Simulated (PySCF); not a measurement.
**HBr: bond curves at several levels of theory**

One job finds the state of HBr, follows it along the bond with each method and fits the curves.

Program: PySCF 2.14.0. Level of theory: H cc-pVTZ, Br cc-pVTZ-PP with ECP10, scalar-relativistic core potentials. These are calculated values, not measurements.

**Measured values to compare with.**

From Huber and Herzberg, Constants of Diatomic Molecules, 1979, for the gas: bond length Re 1.41444 Å; harmonic wavenumber ωe 2648.97 cm⁻¹.

The results are compared with them further down.

**1. Input**

A driver script around PySCF takes these settings:

```json
{
  "atoms": "H, Br",
  "charge": "0",
  "basis": "H cc-pVTZ, Br cc-pVTZ-PP with ECP10",
  "Hamiltonian": "scalar-relativistic core potentials",
  "basis functions": "53",
  "electrons treated": "26",
  "masses in u": "1.0078, 78.9183",
  "levels": "PBE0, PBE, r²SCAN, r²SCAN0, revPBE, TPSS, ωB97X, HF, MP2, SCS-MP2, CCSD, CCSD(T)",
  "grid": "80 radial by 434 angular points",
  "occupations": "held fixed by the projection of orbital angular momentum",
  "dissociation limit": "H + Br, each in its ground configuration",
  "starting distance in angstrom": "1.435",
  "values of 2S to try": "0, 2"
}
```

Launch:

```
> OMP_NUM_THREADS=1 python dia.py task.json out
```

After the search, every level is run at each distance in turn; below they are sorted by level.

**2. State search with unrestricted PBE0**

Unrestricted PBE0 solutions at 1.435 Å, counted from the lowest. The search isn't exhaustive.

```csv
2Ms+1,unpaired,term,E (eV),⟨S²⟩,⟨Lz²⟩,μ (D)
1,none,¹Σ⁺,0.00,0.00,0.00,-0.90
3,"σ ↑, π ↑",³Π,6.11,2.00,1.01,1.62
3,σ ↑↑,³Σ⁺,8.67,2.00,0.00,0.71
```

3 of 6 solutions are listed, lowest first.

A term symbol stands only where ⟨S²⟩ and ⟨Lz²⟩ are near those of a pure state. A positive dipole means H(−)Br(+).

The most promising solutions are followed along the bond (rough minima from three points):

```csv
2Ms+1,unpaired,R at minimum (Å),energy at minimum (eV)
1,none,1.42,0.00
3,"σ ↑, π ↑",not bracketed,≤ 5.43
```

The search made 7 SCF attempts at the starting distance; with the short scans it took 12 s of wall time (1 thread of Oxide Virtual Turin-like (Zen 5), shared host).

**3. First curve: PBE0**

State followed: ¹Σ⁺ (singlet), closed shell. The scan is laid around 1.422 Å.

The SCF at the reference distance, 1.422 Å, printed:

```text
******** <class 'pyscf.dft.uks_symm.SymAdaptedUKS'> ********
method = SymAdaptedUKS
initial guess = minao
damping factor = 0
level_shift factor = 0
DIIS = <class 'pyscf.scf.diis.CDIIS'>
diis_start_cycle = 1
diis_space = 10
diis_damp = 0
SCF conv_tol = 1e-09
SCF conv_tol_grad = None
SCF max_cycles = 60
direct_scf = False
max_memory 909 MB (current use 290 MB)
number electrons alpha = 13  beta = 13
XC library pyscf.dft.libxc version 7.0.0
    S. Lehtola, C. Steigemann, M. J.T. Oliveira, and M. A.L. Marques.,  SoftwareX 7, 1–5 (2018)
XC functionals = PBE0
    C. Adamo and V. Barone.,  J. Chem. Phys. 110, 6158 (1999)
    M. Ernzerhof and G. E. Scuseria.,  J. Chem. Phys. 110, 5029 (1999)
small_rho_cutoff = 0
Overwritten attributes  get_occ get_j get_hcore get_jk get_k  of <class 'pyscf.dft.uks_symm.SymAdaptedUKS'>
<class 'pyscf.dft.uks_symm.SymAdaptedUKS'> does not have attributes  refdm
Set gradient conv threshold to 3.16228e-05
init E= -417.430696278567
cycle= 1 E= -417.425752390327  delta_E= 0.00494  |g|= 0.00394  |ddm|= 0.0214
cycle= 2 E= -417.425755324116  delta_E= -2.93e-06  |g|= 0.00341  |ddm|= 0.0114
cycle= 3 E= -417.425762212599  delta_E= -6.89e-06  |g|= 0.000283  |ddm|= 0.00431
cycle= 4 E= -417.42576225767  delta_E= -4.51e-08  |g|= 0.000114  |ddm|= 0.000729
cycle= 5 E= -417.425762261277  delta_E= -3.61e-09  |g|= 7.6e-06  |ddm|= 0.000121
cycle= 6 E= -417.425762261295  delta_E= -1.86e-11  |g|= 7.38e-07  |ddm|= 1.45e-05
Extra cycle  E= -417.425762261296  delta_E= -7.39e-13  |g|= 5.12e-07  |ddm|= 3.01e-06
converged SCF energy = -417.425762261296  <S^2> = -3.5527137e-15  2S+1 = 1
```

The curve and what changes along it:

```csv
R (Å),E (eV),μ (D),Mulliken charge of H (e),Mayer bond order,⟨S²⟩,HOMO (eV),LUMO (eV)
1.2229,0.7149,-0.81,0.17,1.04,0.00,-8.79,1.09
1.2798,0.3268,-0.83,0.16,1.04,0.00,-8.76,0.74
1.3367,0.1051,-0.85,0.15,1.04,0.00,-8.73,0.37
1.3793,0.0238,-0.87,0.15,1.03,0.00,-8.71,0.08
1.4220,0.0000,-0.89,0.14,1.03,0.00,-8.69,-0.21
1.4647,0.0230,-0.91,0.14,1.03,0.00,-8.67,-0.51
1.5215,0.1107,-0.94,0.14,1.02,0.00,-8.65,-0.90
1.5926,0.2887,-0.98,0.14,1.02,0.00,-8.62,-1.39
1.6780,0.5703,-1.03,0.15,1.01,0.00,-8.59,-1.94
1.7917,1.0101,-1.11,0.15,1.00,0.00,-8.55,-2.64
```

Fit: Re = 1.421 Å, ωe = 2651 cm⁻¹, ωexe = 40.7 cm⁻¹, αe = 0.218 cm⁻¹, Be = 8.391 cm⁻¹, De = 3.93 eV, μ = -0.89 D.

Orbitals nearest the gap at 1.422 Å:

```csv
spin,orbital,ε (eV),filled,made of
both,σ,-22.79,yes,Br s 90 %
both,σ,-12.47,yes,"Br p 60 %, H s 32 %"
both,π,-8.69,yes,Br p 99 %
both,π,-8.69,yes,Br p 99 %
both,σ,-0.21,no,"H s 80 %, Br p 26 %"
both,σ,4.81,no,"H s 61 %, Br d 24 %, Br s 12 %"
both,σ,7.02,no,"Br s 75 %, Br p 13 %, H s 11 %"
```

Polarisability there: 21.5 bohr³ along the bond, 16.5 across it. Without diffuse functions these come out too small, above all across the bond.

**4. Orbitals, density and potential**

Orbitals, density, ELF and potential are computed afterwards from the orbital file.

Frontier orbitals at PBE0, with the share of their density that lies nearest to each atom:

```csv
orbital,energy (eV),lies on
HOMO,-8.69,Br2 90 %; H1 10 %
LUMO,-0.21,H1 57 %; Br2 43 %
```

ELF in a plane through or near 2 of the atoms.

Values, 10 rows by 14 columns:
```
0.00 0.00 0.00 0.00 0.00 0.00 0.01 0.03 0.06 0.05 0.02 0.00 0.00 0.00
0.00 0.00 0.00 0.00 0.00 0.03 0.10 0.29 0.49 0.48 0.32 0.07 0.01 0.00
0.00 0.00 0.00 0.01 0.04 0.10 0.23 0.52 0.76 0.76 0.61 0.21 0.04 0.00
0.00 0.00 0.01 0.20 0.48 0.55 0.55 0.70 0.84 0.88 0.80 0.35 0.07 0.01
0.00 0.00 0.11 0.67 0.94 0.98 0.90 0.38 0.53 0.22 0.68 0.39 0.08 0.01
0.00 0.00 0.15 0.75 0.97 1.00 0.96 0.24 0.37 0.53 0.55 0.38 0.08 0.01
0.00 0.00 0.05 0.46 0.79 0.86 0.74 0.64 0.37 0.58 0.79 0.38 0.08 0.01
0.00 0.00 0.00 0.05 0.16 0.25 0.37 0.63 0.86 0.86 0.73 0.29 0.06 0.01
0.00 0.00 0.00 0.00 0.02 0.06 0.18 0.45 0.69 0.68 0.52 0.16 0.03 0.00
0.00 0.00 0.00 0.00 0.00 0.01 0.04 0.13 0.25 0.23 0.13 0.02 0.00 0.00
```
The map spans 6.6 Å across and 5.2 Å up, centred on the molecule. Atoms in the plane (x, y in Å): H1 (-0.7, 0.0), Br2 (0.7, 0.0).

log10 of the density (e/Å³) in the same plane.

Ten even steps from ' ' (-4.0) to '@' (1.9):
```
                    ..........::::::::........          
                  ......::::::::--::::::::::......      
              ......::::::----------------::::::..      
            ....::::------================----::::....  
            ..::::::----==================----::::....  
        ....::::----======++++++++++++++++==----::....  
        ....::----====++++++**********++++++==----::....
      ....::----==++++++********####******++====--::::..
      ..::::--====++********##%%@@@@##****++====--::::..
      ..::::--==++**##########@@@@@@%%##**++====--::::..
      ..::::--==++****##**####@@@@@@%%##**++====--::::..
      ..::::--====++********##%%@@@@##****++====--::::..
      ....::----==++++++********####******++====--::::..
        ....::----====++++++**********++++++==----::....
        ....::::----======++++++++++++++++==----::....  
            ..::::::----==================----::::....  
            ....::::------================----::::....  
              ......::::::----------------::::::..      
                  ......::::::::--::::::::::......      
                      ........::::::::........          
```
The map spans 6.6 Å across and 5.2 Å up, centred on the molecule. Atoms in the plane (x, y in Å): H1 (-0.7, 0.0), Br2 (0.7, 0.0).

On the surface of density 0.002 e/bohr³ the electrostatic potential runs, from the 1st to the 99th percentile, from -0.37 V near Br2 to 1.92 V near H1.

Core electrons inside the core potentials are missing from the density.

**5. Excited determinants**

State 2: ³Π (triplet), unpaired electrons σ ↑, π ↑, an excited solution.

Output of the SCF at 1.422 Å:

```text
[... 13 set-up lines left out, the same as in an earlier log ...]
max_memory 909 MB (current use 328 MB)
number electrons alpha = 14  beta = 12
[... 7 set-up lines left out, the same as in an earlier log ...]
init E= -417.200875752607
cycle= 1 E= -417.197770209358  delta_E= 0.00311  |g|= 0.00237  |ddm|= 0.0855
cycle= 2 E= -417.197773520416  delta_E= -3.31e-06  |g|= 0.00172  |ddm|= 0.0196
cycle= 3 E= -417.197775493466  delta_E= -1.97e-06  |g|= 0.000181  |ddm|= 0.0042
cycle= 4 E= -417.19777552553  delta_E= -3.21e-08  |g|= 5.73e-05  |ddm|= 0.0013
cycle= 5 E= -417.197775528438  delta_E= -2.91e-09  |g|= 2.51e-05  |ddm|= 0.000462
cycle= 6 E= -417.197775528785  delta_E= -3.46e-10  |g|= 4.59e-06  |ddm|= 9.89e-05
Extra cycle  E= -417.19777552881  delta_E= -2.51e-11  |g|= 2.37e-06  |ddm|= 2.75e-05
converged SCF energy = -417.19777552881  <S^2> = 2.0039884  2S+1 = 3.0026578
```

No constants are quoted: no minimum is bracketed among the points kept.

Energy (eV) from the lowest point of the lowest state:

```csv
R (Å),lowest,state 2
1.223,0.715,8.398
1.280,0.327,7.598
1.337,0.105,6.952
1.379,0.024,6.550
1.422,0.000,6.204
1.465,0.023,5.906
1.522,0.111,5.571
1.593,0.289,5.233
1.678,0.570,4.920
1.792,1.010,4.619
```

**6. PBE (GGA)**

Output of the SCF at 1.422 Å:

```text
[... 13 set-up lines left out, the same as in an earlier log ...]
max_memory 909 MB (current use 309 MB)
[... 3 set-up lines left out, the same as in an earlier log ...]
XC functionals = PBE
    J. P. Perdew, K. Burke, and M. Ernzerhof.,  Phys. Rev. Lett. 77, 3865 (1996)
    J. P. Perdew, K. Burke, and M. Ernzerhof.,  Phys. Rev. Lett. 78, 1396 (1997)
    J. P. Perdew, K. Burke, and M. Ernzerhof.,  Phys. Rev. Lett. 77, 3865 (1996)
    J. P. Perdew, K. Burke, and M. Ernzerhof.,  Phys. Rev. Lett. 78, 1396 (1997)
[... 2 set-up lines left out, the same as in an earlier log ...]
init E= -417.448918903809
cycle= 1 E= -417.449738059386  delta_E= -0.000819  |g|= 0.0275  |ddm|= 0.152
cycle= 2 E= -417.44970260147  delta_E= 3.55e-05  |g|= 0.0247  |ddm|= 0.0444
cycle= 3 E= -417.449858485529  delta_E= -0.000156  |g|= 0.00388  |ddm|= 0.033
cycle= 4 E= -417.449868351091  delta_E= -9.87e-06  |g|= 0.000529  |ddm|= 0.00749
cycle= 5 E= -417.449868517464  delta_E= -1.66e-07  |g|= 4.42e-05  |ddm|= 0.000827
cycle= 6 E= -417.449868518833  delta_E= -1.37e-09  |g|= 4.13e-06  |ddm|= 0.000116
cycle= 7 E= -417.449868518847  delta_E= -1.38e-11  |g|= 2.11e-07  |ddm|= 1.2e-05
Extra cycle  E= -417.449868518847  delta_E= -1.71e-13  |g|= 1.62e-07  |ddm|= 7.45e-07
converged SCF energy = -417.449868518847  <S^2> = -5.3290705e-15  2S+1 = 1
```

Re = 1.434 Å, ωe = 2553 cm⁻¹, ωexe = 42.0 cm⁻¹, αe = 0.226 cm⁻¹, Be = 8.239 cm⁻¹, De = 3.99 eV, μ = -0.84 D.

**7. r²SCAN (meta-GGA)**

Log of the SCF at 1.422 Å:

```text
[... 17 set-up lines left out, the same as in an earlier log ...]
XC functionals = R2SCAN
    J. W. Furness, A. D. Kaplan, J. Ning, J. P. Perdew, and J. Sun.,  J. Phys. Chem. Lett. 11, 8208-8215 (2020)
    J. W. Furness, A. D. Kaplan, J. Ning, J. P. Perdew, and J. Sun.,  J. Phys. Chem. Lett. 11, 9248-9248 (2020)
    J. W. Furness, A. D. Kaplan, J. Ning, J. P. Perdew, and J. Sun.,  J. Phys. Chem. Lett. 11, 8208-8215 (2020)
    J. W. Furness, A. D. Kaplan, J. Ning, J. P. Perdew, and J. Sun.,  J. Phys. Chem. Lett. 11, 9248-9248 (2020)
[... 2 set-up lines left out, the same as in an earlier log ...]
init E= -417.332023782026
cycle= 1 E= -417.33304102148  delta_E= -0.00102  |g|= 0.00986  |ddm|= 0.101
cycle= 2 E= -417.33304962528  delta_E= -8.6e-06  |g|= 0.00593  |ddm|= 0.0312
cycle= 3 E= -417.333068327717  delta_E= -1.87e-05  |g|= 0.00298  |ddm|= 0.015
cycle= 4 E= -417.333073093343  delta_E= -4.77e-06  |g|= 5.45e-05  |ddm|= 0.00391
cycle= 5 E= -417.333073094335  delta_E= -9.92e-10  |g|= 2.29e-05  |ddm|= 0.00019
Extra cycle  E= -417.333073094362  delta_E= -2.66e-11  |g|= 2.21e-05  |ddm|= 6.95e-05
converged SCF energy = -417.333073094362  <S^2> = -1.7763568e-15  2S+1 = 1
```

Re = 1.420 Å, ωe = 2632 cm⁻¹, ωexe = 41.9 cm⁻¹, αe = 0.224 cm⁻¹, Be = 8.401 cm⁻¹, De = 4.01 eV, μ = -0.91 D. 7.8 s of CPU time for 12 points, integrals apart.

[end of part 1 of 2]
